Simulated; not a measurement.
**C₂H₅BSe: a spread of methods and bases**

How do the results and run time of C₂H₅BSe respond when the settings are drawn wide?

Program: an electronic-structure code, Gaussian basis. Level of theory: the settings change from run to run. These are calculated values, not measurements.

### 1 The molecule

The structure was relaxed beforehand with PBE0-D4 in a triple-zeta def2 set.

SMILES `CB1C[Se]1`, 9 atoms, charge 0, spin multiplicity 1.

Atoms are counted from 1 here; the program's logs count them from 0.

Bond lengths: C1–B2 1.542 Å, C1–H5 1.090 Å, C1–H6 1.096 Å, C1–H7 1.096 Å, B2–C3 1.528 Å, B2–Se4 1.899 Å, C3–Se4 2.020 Å, C3–H8 1.086 Å, C3–H9 1.086 Å. Angles: B2–C1–H5 114.1°, B2–C1–H6 109.5°, B2–C1–H7 109.6°, H5–C1–H6 108.8°, H5–C1–H7 108.8°, H6–C1–H7 105.7°, C1–B2–C3 145.5°, C1–B2–Se4 143.3°, C3–B2–Se4 71.3°, B2–C3–Se4 62.9°, B2–C3–H8 121.4°, B2–C3–H9 121.4°, Se4–C3–H8 113.0°, Se4–C3–H9 113.0°, H8–C3–H9 113.4°, B2–Se4–C3 45.8°.

### 2 B97M-V/cc-pVTZ-DK

This run has charge +1, multiplicity 2, atoms shaken by 0.03 Å.

File in.yaml:

```yaml
crystal:
  periodic: [false, false, false]
  atoms:
    - {symbol: C, position_ang: [-0.258021, 1.215164, -0.703205]}
    - {symbol: B, position_ang: [-0.118187, -0.311907, -0.167160]}
    - {symbol: C, position_ang: [0.429565, -1.084424, 0.997716]}
    - {symbol: Se, position_ang: [-0.515710, -2.049987, -0.478173]}
    - {symbol: H, position_ang: [-0.807651, 1.224113, -1.684667]}
    - {symbol: H, position_ang: [-0.855504, 1.797964, -0.019008]}
    - {symbol: H, position_ang: [0.729987, 1.660952, -0.866625]}
    - {symbol: H, position_ang: [-0.067212, -1.154404, 1.978424]}
    - {symbol: H, position_ang: [1.588224, -1.294189, 1.021217]}
basis:
  gaussian: {orbitals: cc-pVTZ-DK}
total_charge: 1
magnetization: {spin_polarized: true, initial_magnetization: 1}
hamiltonian: {xc: {name: B97M-V}}
output: {forces: true}
```

Command:

```sh
> dft run in.yaml --threads 2 --pin off --events-out ev --progress --plain --max-ram 4352MiB
```

What it wrote, cut to the lines that bear on the results:

```text
Functional definition: B97M-V
  name "B97M-V"
  cite "Mardirossian & Head-Gordon, J. Chem. Phys. 142, 074111 (2015) doi:10.1063/1.4907719"
  cite "Becke, J. Chem. Phys. 107, 8554 (1997) doi:10.1063/1.475007"
  cite "Vydrov & Van Voorhis, J. Chem. Phys. 133, 244103 (2010) doi:10.1063/1.3521275"
  # Of w^i u^j: cxij and so on, Table III.
[...]
  gx(w, u) = cx00 + cx01*u + cx02*u^2 + (cx10 + cx11*u)*w
  gss(w, u) = css00 + css02*u^2 + css10*w + (css32*w^3 + css42*w^4)*u^2
  gos(w, u) = cos00 + cos01*u + cos03*u^3 + cos10*w + cos32*w^3*u^2
[...]
      + integral(e_c_pw_mod_opposite_spin*gos(b97_w_opposite, b97_u_opposite)) + vv10(b, c)
1219 factors; their error is unknown
[...]
mean field -68930.40937730 eV, -2533.1458219061 hartree, gradient 1.4e-5 eV, S^2 0.754785; 4 other end points of the search recorded, 0 dependent functions left out
[...]
reference -68930.40943243 eV, -2533.1458239321 hartree; 28, 27 occupied and 175, 176 virtual orbitals, 1219 factors
Total energy: -68930.40943243 eV, -2533.1458239321 hartree
Relativity: scalar
Atom 0 at    -0.258021     1.215164    -0.703205 Å, force    -0.547704    -2.511335    -1.360744 eV/Å
Atom 1 at    -0.118187    -0.311907    -0.167160 Å, force     1.037679     6.764062     0.412463 eV/Å
Atom 2 at     0.429565    -1.084424     0.997716 Å, force     1.591719    -0.315242     0.017945 eV/Å
Atom 3 at    -0.515710    -2.049987    -0.478173 Å, force    -0.706086    -4.077687    -0.291845 eV/Å
Atom 4 at    -0.807651     1.224113    -1.684667 Å, force     0.683766     0.063522     0.979310 eV/Å
Atom 5 at    -0.855504     1.797964    -0.019008 Å, force     0.172020     0.208290     0.400538 eV/Å
Atom 6 at     0.729987     1.660952    -0.866625 Å, force    -0.297881    -0.020682     0.304190 eV/Å
Atom 7 at    -0.067212    -1.154404     1.978424 Å, force     0.348045    -0.325837    -0.473285 eV/Å
Atom 8 at     1.588224    -1.294189     1.021217 Å, force    -2.281558     0.214910     0.011428 eV/Å
Dipole moment:     0.192865     0.146823     0.257898 e Å
```

Run time: 42 s. Hardware: 2 threads of Arm Neoverse V1, shared host; peak memory 0.47 GiB.

Largest force 6.856 eV/Å, ⟨S²⟩ 0.755.

### 3 BHLYP/aug-cc-pVDZ

Options: unrestricted orbitals, D4 dispersion.

File in.yaml:

```yaml
crystal:
  periodic: [false, false, false]
  atoms:
    - {symbol: C, position_ang: [-0.281989, 1.167700, -0.752062]}
    - {symbol: B, position_ang: [-0.108321, -0.248605, -0.166390]}
    - {symbol: C, position_ang: [0.451497, -1.071179, 0.993596]}
    - {symbol: Se, position_ang: [-0.486560, -2.082388, -0.481935]}
    - {symbol: H, position_ang: [-0.807735, 1.192440, -1.706146]}
    - {symbol: H, position_ang: [-0.822194, 1.796828, -0.035587]}
    - {symbol: H, position_ang: [0.700288, 1.636813, -0.877861]}
    - {symbol: H, position_ang: [-0.066498, -1.132503, 1.946530]}
    - {symbol: H, position_ang: [1.510013, -1.305508, 1.062855]}
basis:
  gaussian: {orbitals: aug-cc-pVDZ}
magnetization: {spin_polarized: true, initial_magnetization: 0}
hamiltonian: {xc: {name: BHLYP}, dispersion: d4}
```

The command is unchanged.

What it wrote:

```text
Functional definition: BHLYP
  name "BHLYP"
  cite "Becke, J. Chem. Phys. 98, 1372 (1993) doi:10.1063/1.464304"
  cite "Becke, Phys. Rev. A 38, 3098 (1988) doi:10.1103/PhysRevA.38.3098"
  cite "Lee, Yang & Parr, Phys. Rev. B 37, 785 (1988) doi:10.1103/PhysRevB.37.785"
  parameter a = 0.5
  exchange = (1 - a)*b88_x + a*exact_x
  correlation = lyp_c
1631 factors; their error is unknown
mean field evaluation 1: about -68170.2162 eV, gradient 4.1e1 eV
mean field evaluation 2: about -68167.8245 eV, gradient 4.3e1 eV
mean field evaluation 4: about -68178.6358 eV, gradient 2.3e0 eV
mean field evaluation 8: about -68178.6643 eV, gradient 8.6e-2 eV
mean field evaluation 16: about -68178.9953 eV, gradient 1.2e-4 eV
mean field -68178.99532866 eV, -2505.5318649453 hartree, gradient 2.8e-5 eV, S^2 0.000000; 0 other end points of the search recorded, 0 dependent functions left out
reference -68178.99553574 eV, -2505.5318725556 hartree; 28, 28 occupied and 122, 122 virtual orbitals, 1631 factors
Total energy: -68179.21688634 eV, -2505.5400070401 hartree
```

It took 9.5 s on 2 threads of Arm Neoverse V1, shared host; peak memory 0.55 GiB.

⟨S²⟩ 0.000.

### 4 LC-wPBE/def2-TZVP

Options: a point charge of 2.00 e beside it, high accuracy.

Edit in.yaml of step 3 so:

```diff
@@ -13,4 +13,5 @@
 basis:
-  gaussian: {orbitals: aug-cc-pVDZ}
-magnetization: {spin_polarized: true, initial_magnetization: 0}
-hamiltonian: {xc: {name: BHLYP}, dispersion: d4}
+  gaussian: {orbitals: def2-TZVP, point_charges: [{charge: 2.00, position_ang: [5.555, 0.343, -0.184]}]}
+hamiltonian: {xc: {name: LC-wPBE}}
+accuracy: high
+output: {forces: true}
```

Launched as before.

What it wrote, cut to the lines that bear on the results:

```text
Functional definition: LC-wPBE
  name "LC-wPBE"
  cite "Vydrov & Scuseria, J. Chem. Phys. 125, 234109 (2006) doi:10.1063/1.2409292"
  cite "Heyd & Scuseria, J. Chem. Phys. 120, 7274 (2004) doi:10.1063/1.1668634"
  cite "Ernzerhof & Perdew, J. Chem. Phys. 109, 3313 (1998) doi:10.1063/1.476928"
  cite "Perdew, Burke & Ernzerhof, Phys. Rev. Lett. 77, 3865 (1996) doi:10.1103/PhysRevLett.77.3865"
  parent pbe
[...]
2998 factors; integrals over basis functions are off by at most 4.5e-9 eV
651 factors; integrals over basis functions are off by at most 2.4e-9 eV
[...]
mean field -68171.65118884 eV, -2505.2619727852 hartree, gradient 2.6e-8 eV, S^2 0.000000; 0 other end points of the search recorded, 0 dependent functions left out
[...]
reference -68171.65118885 eV, -2505.2619727852 hartree; 28, 28 occupied and 143, 143 virtual orbitals, 2998 factors
Total energy: -68171.65118885 eV, -2505.2619727852 hartree
Atom 0 at    -0.281989     1.167700    -0.752062 Å, force     0.041831     0.037346    -0.005666 eV/Å
Atom 1 at    -0.108321    -0.248605    -0.166390 Å, force    -0.368008    -0.354458    -0.205120 eV/Å
Atom 2 at     0.451497    -1.071179     0.993596 Å, force    -0.193698    -0.374326    -0.288177 eV/Å
Atom 3 at    -0.486560    -2.082388    -0.481935 Å, force     0.448079     0.729755     0.433222 eV/Å
Atom 4 at    -0.807735     1.192440    -1.706146 Å, force     0.041429     0.000773     0.063502 eV/Å
Atom 5 at    -0.822194     1.796828    -0.035587 Å, force     0.036321    -0.058611    -0.055668 eV/Å
Atom 6 at     0.700288     1.636813    -0.877861 Å, force    -0.049670     0.078920    -0.025146 eV/Å
Atom 7 at    -0.066498    -1.132503     1.946530 Å, force     0.076048     0.047135    -0.019519 eV/Å
Atom 8 at     1.510013    -1.305508     1.062855 Å, force     0.043085    -0.066299     0.106348 eV/Å
Dipole moment:    -0.322550     0.202611     0.075246 e Å
```

Run time: 18 s. Hardware: 2 threads of Arm Neoverse V1, shared host; peak memory 0.8 GiB.

Largest force 0.960 eV/Å, dipole 1.86 D.

### 5 wB97X-V/def2-SVP

This run has high accuracy.

Edit in.yaml of step 4 so:

```diff
@@ -13,4 +13,4 @@
 basis:
-  gaussian: {orbitals: def2-TZVP, point_charges: [{charge: 2.00, position_ang: [5.555, 0.343, -0.184]}]}
-hamiltonian: {xc: {name: LC-wPBE}}
+  gaussian: {orbitals: def2-SVP}
+hamiltonian: {xc: {name: wB97X-V}}
 accuracy: high
```

The command is unchanged.

What it wrote, cut to the lines that bear on the results:

```text
Functional definition: wB97X-V
  name "wB97X-V"
  cite "Mardirossian & Head-Gordon, Phys. Chem. Chem. Phys. 16, 9904 (2014) doi:10.1039/C3CP54374A"
  cite "Becke, J. Chem. Phys. 107, 8554 (1997) doi:10.1063/1.475007"
  cite "Vydrov & Van Voorhis, J. Chem. Phys. 133, 244103 (2010) doi:10.1063/1.3521275"
[...]
      + integral(e_c_pw_opposite_spin*poly(b97_u_opposite, cos0, cos1)) + vv10(b, c)
2225 factors; integrals over basis functions are off by at most 1.1e-8 eV
370 factors; integrals over basis functions are off by at most 2.5e-9 eV
[...]
mean field -68164.78592568 eV, -2505.0096790175 hartree, gradient 6.2e-8 eV, S^2 0.000000; 0 other end points of the search recorded, 0 dependent functions left out
[...]
reference -68164.78592553 eV, -2505.0096790119 hartree; 28, 28 occupied and 71, 71 virtual orbitals, 2225 factors
Total energy: -68164.78592553 eV, -2505.0096790119 hartree
Atom 0 at    -0.281989     1.167700    -0.752062 Å, force    -0.005137     0.076482    -0.024083 eV/Å
Atom 1 at    -0.108321    -0.248605    -0.166390 Å, force    -0.096617    -0.153201    -0.142564 eV/Å
Atom 2 at     0.451497    -1.071179     0.993596 Å, force    -0.141101    -0.263105    -0.199904 eV/Å
Atom 3 at    -0.486560    -2.082388    -0.481935 Å, force     0.060737     0.092944     0.089896 eV/Å
Atom 4 at    -0.807735     1.192440    -1.706146 Å, force    -0.171640    -0.004231    -0.309093 eV/Å
Atom 5 at    -0.822194     1.796828    -0.035587 Å, force    -0.153863     0.160815     0.216674 eV/Å
Atom 6 at     0.700288     1.636813    -0.877861 Å, force     0.287853     0.114776    -0.027795 eV/Å
Atom 7 at    -0.066498    -1.132503     1.946530 Å, force    -0.177382     0.019349     0.359427 eV/Å
Atom 8 at     1.510013    -1.305508     1.062855 Å, force     0.397149    -0.043829     0.037442 eV/Å
Dipole moment:     0.103288     0.327379     0.121051 e Å
```

Wall time 41 s (2 threads of Arm Neoverse V1, shared host); peak memory 0.59 GiB.

Largest force 0.401 eV/Å, dipole 1.75 D.

### 6 r2SCAN50/ANO-RCC-VTZP

This run has charge +1, multiplicity 2, a grid of angular degree 47, D3(BJ) dispersion, the search for lower states set to light.

Edit in.yaml of step 5 so:

```diff
@@ -13,5 +13,6 @@
 basis:
-  gaussian: {orbitals: def2-SVP}
-hamiltonian: {xc: {name: wB97X-V}}
-accuracy: high
-output: {forces: true}
+  gaussian: {orbitals: ANO-RCC-VTZP, final_grid: {core_spheres: 20, valence_spheres: 16, degree: 47}}
+total_charge: 1
+magnetization: {spin_polarized: true, initial_magnetization: 1}
+hamiltonian: {xc: {name: r2SCAN50}, dispersion: d3bj}
+scf: {lower_state_search: light}
```

Launched as before.

What it wrote, cut to the lines that bear on the results:

```text
Warning: the engine holds no damping parameters fitted to this dispersion correction and functional, so the run takes those fitted to r2scan50 beside the three-body term, which d3bj leaves out (hamiltonian.dispersion, under Limitations)
Functional definition: r2SCAN50
  name "r2SCAN50"
  cite "Bursch, Neugebauer, Ehlert & Grimme, J. Chem. Phys. 156, 134105 (2022) doi:10.1063/5.0086040"
  cite "Furness, Kaplan, Ning, Perdew & Sun, J. Phys. Chem. Lett. 11, 8208 (2020) doi:10.1021/acs.jpclett.0c02405"
  cite "Furness, Kaplan, Ning, Perdew & Sun, J. Phys. Chem. Lett. 11, 9248 (2020) doi:10.1021/acs.jpclett.0c03077"
  parent r2scan
[...]
1623 factors; their error is unknown
[...]
mean field -68942.02210662 eV, -2533.5725818372 hartree, gradient 2.4e-5 eV, S^2 0.758478; 2 other end points of the search recorded, 0 dependent functions left out
reference -68942.02211488 eV, -2533.5725821410 hartree; 28, 27 occupied and 175, 176 virtual orbitals, 1623 factors
Total energy: -68942.08688485 eV, -2533.5749623932 hartree
Relativity: scalar
```

Run time: 40 s. Hardware: 2 threads of Arm Neoverse V1, shared host; peak memory 0.94 GiB.

⟨S²⟩ 0.758.

(Continued in part 2 of 2.)
